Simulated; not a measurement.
**Ca in [Ar] 4s2: an all-electron calculation**

Wanted: eigenvalues, radial structure and energy terms of neutral calcium.

Program: a radial shooting solver on a logarithmic mesh, Libxc functionals. Level of theory: scalar-relativistic Kohn-Sham, exchange-only LDA, spin-unpolarised, spherical densities, finite nucleus. These are calculated values, not measurements, unless marked.

### 1 The atom as given

| Item | Value |
| --- | --- |
| element | calcium (Z = 20) |
| charge | 0 |
| electrons | 20 |
| configuration | [Ar] 4s2 |
| nuclear rms radius | 3.4776 fm |

Outer shells as boxes (Hund's rule):

Ca
```
[Ar] core
4s [↑↓]
```

### 2 The run

The run's settings:

```text
Z 20
configuration [Ar] 4s2
relativity scalar-relativistic
functional lda,
spin unpolarised
nucleus finite rms 3.4776 fm
c 137.035999084
```

On the command line:

```bash
$ python run_ks.py task.json out
```

All runs below come from this command, one after another.

**Question.** What will this run give?

**Answer**, as computed:

```
                        quantity                value
                    total energy   -677.11341 hartree
exchange-correlation share of it               4.83 %
                            −T/E               1.0078
          highest occupied level        4s, -3.043 eV
    most extended occupied level  4s, <r> = 4.09 bohr
 radius at density 0.001 e/bohr³            5.09 bohr
    maxima of the radial density                    3
         ionisation energy, NIST      6.113 (exp.) eV
```

The radial density shows 3 maxima for 4 occupied principal shells; where shells overlap, one shows as a shoulder or not at all. −T/E is 1.008: with relativity the kinetic term as defined here no longer equals −E. Minus the highest eigenvalue, 3.043 eV, is 50 % of the tabulated ionisation energy (6.113 eV); the potential of a semilocal functional falls off too fast, so its top eigenvalue is too shallow. 

**Sources of the measured values.**

From NIST: ionisation energy of Ca 6.11316 eV.

The run behind this took 0.05 s (wall time) on one thread of Arm Neoverse V2. The host was shared with other jobs, which can slow a run.
